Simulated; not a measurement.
# NaTbBr4: what a guessed cell relaxes into, part 3 of 3

Aim: relax a trial structure of NaTbBr4 and see where it ends.

DFT PBE, scalar-relativistic, plane waves, PAW; 4f electrons in the core of a trivalent norm-conserving potential. The steps go on from the part before.

## (4) A further run, with the input changed

Input file input.yaml:

```yaml
crystal:
  lattice:
    - [0.0, 4.5265037044, 4.5265037044]
    - [4.5265037044, 0.0, 4.5265037044]
    - [4.5265037044, 4.5265037044, 0.0]
  atoms:
    - { symbol: Na, position: [0.75, 0.75, 0.75] }
    - { symbol: Tb, position: [0.0, 0.0, 0.0] }
    - { symbol: Br, position: [0.3750057464, 0.3750057464, 0.8749827607] }
    - { symbol: Br, position: [0.8749827607, 0.3750057464, 0.3750057464] }
    - { symbol: Br, position: [0.3750057464, 0.3750057464, 0.3750057464] }
    - { symbol: Br, position: [0.3750057464, 0.8749827607, 0.3750057464] }
basis:
  ecutwfc: 690
kpoints:
  mp_grid: { grid: [8, 8, 8] }
hamiltonian:
  xc: pbe
  pseudopotentials:
    kind: paw
    paw: { Tb: "pseudopotentials/pbe/nc/lanthanide_3plus/Tb.nc.paw" }
  hubbard: { sites: [{ species: Br, l: g, u_eff: 30.0 }] }
scf:
  occupations: { method: gaussian, width: 0.1 }
  max_iter: 100
output:
  forces: true
  eigenvalues: true
  stress: true
```

The run is started by

```console
$ dft run input.yaml --threads 1 --pin off --max-ram 2560MiB --backend cpu --events-out ev --progress --plain --runs-dir out
```

What it wrote:

```text
Error: YAML parse error: error: line 22 column 12: hamiltonian.hubbard: unknown variant `g`, expected one of `s`, `p`, `d`, `f`
  --> <input>:22:12
   |
20 |     kind: paw
21 |     paw: { Tb: "pseudopotentials/Tb.nc.paw" }
22 |   hubbard: { sites: [{ species: Br, l: g, u_eff: 30.0 }] }
   |            ^ hamiltonian.hubbard: unknown variant `g`, expected one of `s`, `p`, `d`, `f`
23 | scf:
24 |   occupations: { method: gaussian, width: 0.1 }
   |
```

Run time: 0.02 s. Hardware: 1 thread of Arm Neoverse V1, shared host; peak memory 0.022 GiB.

## (5) Reading the log

The program refused the input before any cycle. It says: «line 22 column 12: hamiltonian.hubbard: unknown variant `g`, expected one of `s`, `p`, `d`, `f`»

The suspect setting: hamiltonian.hubbard.sites is [{species: Br, l: g, u_eff: 30.0}]. There is no such shell to put a U on.

Fix: delete hamiltonian.hubbard.sites.

## (6) Relaxation repeated from the relaxed cell

Input file input.yaml:

```yaml
crystal:
  lattice:
    - [0.0, 4.5265037044, 4.5265037044]
    - [4.5265037044, 0.0, 4.5265037044]
    - [4.5265037044, 4.5265037044, 0.0]
  atoms:
    - { symbol: Na, position: [0.75, 0.75, 0.75] }
    - { symbol: Tb, position: [0.0, 0.0, 0.0] }
    - { symbol: Br, position: [0.3750057464, 0.3750057464, 0.8749827607] }
    - { symbol: Br, position: [0.8749827607, 0.3750057464, 0.3750057464] }
    - { symbol: Br, position: [0.3750057464, 0.3750057464, 0.3750057464] }
    - { symbol: Br, position: [0.3750057464, 0.8749827607, 0.3750057464] }
basis:
  ecutwfc: 690
kpoints:
  mp_grid: { grid: [8, 8, 8] }
hamiltonian:
  xc: pbe
  pseudopotentials:
    kind: paw
    paw: { Tb: "pseudopotentials/pbe/nc/lanthanide_3plus/Tb.nc.paw" }
scf:
  occupations: { method: gaussian, width: 0.1 }
output:
  forces: true
  stress: true
  eigenvalues: true
relax:
  adjacent_minimum: "off"
  f_tol: 0.01
  max_steps: 80
  cell: { stress_tol: 0.05 }
```

The run is started by

```console
$ dft run input.yaml --threads 1 --pin off --max-ram 2560MiB --backend cpu --events-out ev --progress --plain --runs-dir out
```

What it wrote:

```text
Warning: RAYON_NUM_THREADS=1 ignored (pool sized by the plan → 1); use --threads N
Tb: read from a norm-conserving record beside PAW files; such a site has no one-centre terms, and under a hybrid no exact exchange with its core (scaled_semilocal), whatever hamiltonian.pseudopotentials.frozen_core_exchange says
[... 10 set-up lines as earlier in the session ...]
Crystal: 6 atoms, lattice volume = 185.489 Å³
Basis set: ecut = 690 eV, 7631 PW (Γ), exchange–correlation on 120×120×120 points (8 copies of the dense FFT grid, shifted against one another)
Bands: 30, of which v1, the nominal top of the filled ones, is band 24 counted from 1 (23 counted from 0)
[... 1 set-up line as earlier in the session ...]
Space group: F-43m (ITA 216), of the structure as read, at distance tolerance 5.7e-5 Å
k-points: 29 of 512 (time reversal used)
[... 9 set-up lines as earlier in the session ...]
SCF iter   1: F=—  HF=-13782.990896 eV  |F-HF|=—  |Δ(HF+E_count)|=         —  Δρ=4.08e-2  dr2=5.92e0  ethr=3.10e-3  ⟨swp⟩=6.4  Hψ=3663  notcnv=0
preconditioner: auto → Kerker (q_TF=auto, 2.178 Å⁻¹)  [metal: Δε(μ)=0.032 eV  Ē_g=7.266 eV  σ=0.100 eV  W_gap=0.18  n_scr=26 (ndim 8)  ℏωp=15.4 eV  f_vac=0.000  D(μ)=3.69/eV (n_scr^D=14)]
SCF iter   2: F=—  HF=-13781.532177 eV  |F-HF|=—  |Δ(HF+E_count)|=    1.46e0  Δρ=2.05e-2  dr2=2.32e0  ethr=3.10e-3  ⟨swp⟩=3.0  Hψ=2035  notcnv=0  defer=39
SCF iter   3: F=—  HF=-13780.942726 eV  |F-HF|=—  |Δ(HF+E_count)|=   5.89e-1  Δρ=1.57e-2  dr2=1.51e0  ethr=3.10e-3  ⟨swp⟩=3.9  Hψ=2165  notcnv=0  defer=40
SCF iter   4: F=—  HF=-13780.837565 eV  |F-HF|=—  |Δ(HF+E_count)|=   1.05e-1  Δρ=4.95e-3  dr2=1.64e-1  ethr=3.10e-3  ⟨swp⟩=1.8  Hψ=970  notcnv=0  defer=28
SCF iter   5: F=—  HF=-13780.795854 eV  |F-HF|=—  |Δ(HF+E_count)|=   4.17e-2  Δρ=2.51e-3  dr2=3.74e-2  ethr=3.41e-4  ⟨swp⟩=2.4  Hψ=1366  notcnv=0  defer=19
SCF iter   6: F=—  HF=-13780.781931 eV  |F-HF|=—  |Δ(HF+E_count)|=   1.39e-2  Δρ=6.73e-4  dr2=3.28e-3  ethr=7.80e-5  ⟨swp⟩=2.0  Hψ=1242  notcnv=0  defer=19
SCF iter   7: F=—  HF=-13780.780766 eV  |F-HF|=—  |Δ(HF+E_count)|=   1.17e-3  Δρ=3.33e-4  dr2=8.50e-4  ethr=6.84e-6  ⟨swp⟩=2.1  Hψ=1415  notcnv=0  defer=17
SCF iter   8: F=—  HF=-13780.780689 eV  |F-HF|=—  |Δ(HF+E_count)|=   7.74e-5  Δρ=4.61e-5  dr2=1.28e-5  ethr=1.77e-6  ⟨swp⟩=1.5  Hψ=910  notcnv=0  defer=15
SCF iter   9: F=—  HF=-13780.780651 eV  |F-HF|=—  |Δ(HF+E_count)|=   3.75e-5  Δρ=4.41e-5  dr2=1.61e-5  ethr=2.67e-8  ⟨swp⟩=2.2  Hψ=1427  notcnv=0  defer=15
SCF iter  10: F=—  HF=-13780.780651 eV  |F-HF|=—  |Δ(HF+E_count)|=   5.09e-7  Δρ=1.26e-5  dr2=1.31e-6  ethr=2.67e-8  ⟨swp⟩=1.4  Hψ=883  notcnv=0  defer=15
SCF iter  11: F=-13780.780651 eV  HF=-13780.780651 eV  |F-HF|=1.57e-9  |Δ(HF+E_count)|=   4.99e-8  Δρ=1.30e-6  dr2=5.96e-9  ethr=2.08e-10  ⟨swp⟩=8.7  Hψ=5034  notcnv=0
SCF 1 converged in 11 iterations: F = -13780.780651 eV  dr2 = 5.96e-9
relax step   1: F+E_penalty+E_count = -13780.78065055 eV  Δ(F+E_penalty+E_count) = +0.000e0 eV  max|allowed force component| = 6.058e-4 eV/Å  Δτ_max = 0.0000 Å  P = +0.010 GPa  Ω = 185.489 Å³  (11 SCF iters, dr2 threshold 1.00e-7 eV, accepted)
[... 2 set-up lines as earlier in the session ...]
iter 1 solved again at ethr=3.95e-7 eV; its pass at ethr=3.10e-3 eV (dr2=1.90e-4 eV) is discarded
SCF iter   1: F=—  HF=-13780.780690 eV  |F-HF|=—  |Δ(HF+E_count)|=         —  Δρ=1.87e-6  dr2=9.12e-9  ethr=3.95e-7  ⟨swp⟩=4.6  Hψ=6831  notcnv=0
eigensolver tolerance schedule: the retry pair's looser diagonalisation over-reported the residual by 20797.08 of it (diagonalisation noise at an unbounded share of the residual, at the tolerance the schedule requests for it); recorded, not acted on — ethr = c·dr2/N_el stays at c = 1.0e-1
preconditioner: auto → Kerker (q_TF=auto, 2.178 Å⁻¹)  [metal: Δε(μ)=0.020 eV  Ē_g=6.280 eV  σ=0.100 eV  W_gap=0.11  n_scr=26 (ndim 8)  ℏωp=15.4 eV  f_vac=0.000  D(μ)=7.88/eV (n_scr^D=58)]
SCF iter   2: F=—  HF=-13780.780651 eV  |F-HF|=—  |Δ(HF+E_count)|=   3.93e-5  Δρ=1.00e-6  dr2=2.92e-9  ethr=1.90e-11  ⟨swp⟩=4.9  Hψ=2799  notcnv=0
SCF iter   3: F=—  HF=-13780.780651 eV  |F-HF|=—  |Δ(HF+E_count)|=  9.40e-10  Δρ=6.92e-7  dr2=2.43e-9  ethr=6.08e-12  ⟨swp⟩=1.2  Hψ=876  notcnv=0
SCF iter   4: F=—  HF=-13780.780651 eV  |F-HF|=—  |Δ(HF+E_count)|=  7.04e-10  Δρ=3.69e-7  dr2=6.83e-10  ethr=5.07e-12  ⟨swp⟩=2.4  Hψ=1462  notcnv=0
SCF iter   5: F=—  HF=-13780.780651 eV  |F-HF|=—  |Δ(HF+E_count)|=  3.46e-11  Δρ=2.62e-7  dr2=2.16e-10  ethr=1.42e-12  ⟨swp⟩=2.5  Hψ=1400  notcnv=0
SCF iter   6: F=-13780.780651 eV  HF=-13780.780651 eV  |F-HF|=5.46e-12  |Δ(HF+E_count)|=  5.82e-11  Δρ=5.99e-8  dr2=1.37e-11  ethr=1.00e-12  ⟨swp⟩=4.0  Hψ=3586  notcnv=0
SCF 2 converged in 6 iterations: F = -13780.780651 eV  dr2 = 1.37e-11
relax step   2: F+E_penalty+E_count = -13780.78065055 eV  Δ(F+E_penalty+E_count) = -2.063e-9 eV  max|allowed force component| = 6.085e-4 eV/Å  Δτ_max = 0.0000 Å  P = +0.010 GPa  Ω = 185.489 Å³  stress off target by 1.01e-2 GPa  SCF on the basis re-selected at this cell (its energy is not comparable with the rows above)  (6 SCF iters)
basis re-selected at this cell: Δ(F+E_penalty+E_count) = -2.063e-9 eV, ΔP = +0.000 GPa vs the last step (what re-selecting the basis moved, of the pressure what is left beyond the Pulay correction that the steps carried, after the strain that the cell walked since its last selection, with what the two solves' SCF thresholds leave and, on support functions, any second-order correction that the steps lacked; it is no measure of the basis error at this ecutwfc). This SCF's stress stands 1.01e-2 GPa from its target on what of the cell is left free (relax.cell.stress_tol is 5.00e-2 GPa) and its largest allowed force component is 6.09e-4 eV/Å (relax.f_tol is 1.00e-2 eV/Å): within both
SCF converged after 6 iterations
Free energy (F): -13780.780651 eV
Harris-Foulkes:  -13780.780651 eV  (|F-HF|=5.46e-12)
Internal energy: -13780.741261 eV  (E = F + TS)
E sigma→0 (E₀):  -13780.760956 eV
Entropy (-TS):   -0.039389 eV (-6.565 meV/atom)
Fermi energy:    5.293747 eV
--- Per-component energies (eV) ---
  E_band       = -437.669193
  E_kinetic    = 926.339804
  E_local      = -2764.149487  (includes V_loc(G=0)·N_el)
  E_nonlocal   = 428.226400
  E_hartree    = 857.014646
  E_xc         = -1384.818809
  E_vxc        = -654.738214  (∫ρ·V_xc dr)
  E_paw        = -9250.671645  (= ΣΔE_a)
  E_vpaw       = -87.376918  (= ΣTr[D̂ρ^β])
  E_aug_tail   = 0.000002  (compensation charges beyond the density's cutoff)
  E_ewald      = -2592.682173
  E_smearing   = -0.039389  (= −TS)
  E_closure    = 0.000000  (closes the sum)
  Σ components = -13780.780651   (vs F -13780.780651, Δ=0.00e0)
--- Forces (eV/Å), atoms counted from 1 ---
  atom   1  Na     0.00000000    -0.00000000    -0.00000000
  atom   2  Tb     0.00000000    -0.00000000     0.00000000
  atom   3  Br     0.00060852     0.00060852    -0.00060852
  atom   4  Br    -0.00060852     0.00060852     0.00060852
  atom   5  Br    -0.00060852    -0.00060852    -0.00060852
  atom   6  Br     0.00060852    -0.00060852     0.00060852
  max |Σ_I F_I| component: 3.00e-17 eV/Å
--- Stress (GPa, compression-positive) ---
        0.010053      -0.000000      -0.000000
       -0.000000       0.010053       0.000000
       -0.000000       0.000000       0.010053
  P = ⅓ Tr σ = 0.0101 GPa (0.101 kbar)
--- Band table (eV; the first three rows and the last of 29) ---
  k-point 0: bands = ["-48.3692", "-43.9282", "-20.4177", "-20.4177", "-20.4177", "-20.2769", "-20.2769", "-20.2769", "-10.1744", "-8.7882", "-8.7882", "-8.7882", "-0.0468", "0.9011", "0.9011", "0.9011", "1.5059", "1.5059", "4.0783", "4.3891", "4.3891", "4.3891", "5.4275", "5.4275", "5.4275", "5.8927", "5.8927", "5.8927", "6.5709", "6.5709"]
  k-point 1: bands = ["-48.3692", "-43.9282", "-20.4178", "-20.4178", "-20.4178", "-20.2770", "-20.2769", "-20.2769", "-10.1413", "-8.8394", "-8.7900", "-8.7900", "0.0590", "0.8815", "0.9569", "0.9569", "1.5406", "1.5406", "4.2009", "4.2045", "4.2045", "4.3920", "5.2155", "5.3955", "5.3955", "5.7920", "5.9016", "5.9016", "6.5576", "6.5576"]
  k-point 2: bands = ["-48.3692", "-43.9282", "-20.4180", "-20.4179", "-20.4179", "-20.2770", "-20.2768", "-20.2768", "-10.0498", "-8.9737", "-8.7941", "-8.7941", "0.2810", "0.9343", "1.0839", "1.0839", "1.6744", "1.6744", "3.7331", "3.7331", "4.1079", "4.3990", "5.1297", "5.3327", "5.3327", "5.5497", "5.9396", "5.9396", "6.5000", "6.5000"]
  k-point 28: bands = ["-48.3692", "-43.9282", "-20.4188", "-20.4185", "-20.4175", "-20.2776", "-20.2764", "-20.2764", "-9.5586", "-9.5445", "-8.8136", "-8.8096", "0.9611", "1.2391", "1.3337", "1.3386", "2.3668", "2.3693", "2.5551", "2.6056", "3.5469", "3.6800", "4.7204", "4.7651", "5.6551", "5.7607", "5.8990", "6.0739", "6.3301", "6.6683"]
--- Relaxed structure (1 steps of the walk, 1 accepted, 1 SCFs on fresh bases) ---
  F+E_penalty+E_count = -13780.78065055 eV   max|allowed force component| = 6.085e-4 eV/Å   (the final SCF, on the basis selected at the relaxed cell)
  cell:  # Å, volume = 185.4892 Å³
    - [0.0, 4.5265037044, 4.5265037044]
    - [4.5265037044, 0.0, 4.5265037044]
    - [4.5265037044, 4.5265037044, 0.0]
  atoms:
    - { symbol: Na, position: [0.75, 0.75, 0.75] }
    - { symbol: Tb, position: [2.0816681711721685e-17, 2.0816681711721685e-17, 2.0816681711721685e-17] }
    - { symbol: Br, position: [0.375005746425, 0.375005746425, 0.874982760725] }
    - { symbol: Br, position: [0.874982760725, 0.375005746425, 0.37500574642499995] }
    - { symbol: Br, position: [0.375005746425, 0.375005746425, 0.375005746425] }
    - { symbol: Br, position: [0.375005746425, 0.874982760725, 0.37500574642499995] }
```

Wall time 83 s (1 thread of Arm Neoverse V1, shared host); peak memory 0.64 GiB.

The steps of the relaxation:

```
step  E - E(step 1) (eV/cell)  largest force component (eV/Å)  pressure (GPa)  volume (Å³)
   1                   0.0000                          0.0006            0.01       185.49
   2                   0.0000                          0.0006            0.01       185.49
```

Step 1 is the start. Step 2 repeats the geometry before it on a plane-wave basis chosen anew for that cell, so its energy need not be comparable with the rows above.

Lengths and angles in the start's conventional setting:

|  | before | after | change |
| --- | --- | --- | --- |
| a (Å) | 9.053 | 9.053 | 0.0 % |
| b (Å) | 9.053 | 9.053 | 0.0 % |
| c (Å) | 9.053 | 9.053 | 0.0 % |
| volume (Å³/atom) | 30.91 | 30.91 | 0.0 % |
| shortest distance (Å) | 3.201 | 3.201 | 0.0 % |
| space group (0.01 Å) | F-43m | F-43m | same |

Forces and stress were held to the start's 24 operations: a distortion of lower symmetry was not tested.

## (7) Summary of results

The summary covers parts 1 to 3. Changes of volume or cell count from the first structure of part 1.

| quantity | value |
| --- | --- |
| symmetry at the end (tolerance 0.05 Å) | space group F-43m (No. 216) |
| conventional cell | a = 9.053 Å, b = 9.053 Å, c = 9.053 Å, α = 90.00°, β = 90.00°, γ = 90.00° |
| volume | 30.91 Å³/atom |
| energy over the elements | -0.20 eV/atom |
| gap on the mesh | none (metal) |

The space group F-43m (No. 216) is kept, and the volume per atom grows by 7.1 % from the first guess. It lies below the elements, which doesn't yet make it stable: competing phases were not computed in this session. No finished test with a distortion of lower symmetry is shown, so the end may be a saddle point. The runs treat Tb without spin-orbit coupling. The lanthanide's 4f electrons sit in the core of its potential, so it is trivalent by construction and shows no f bands or moments.
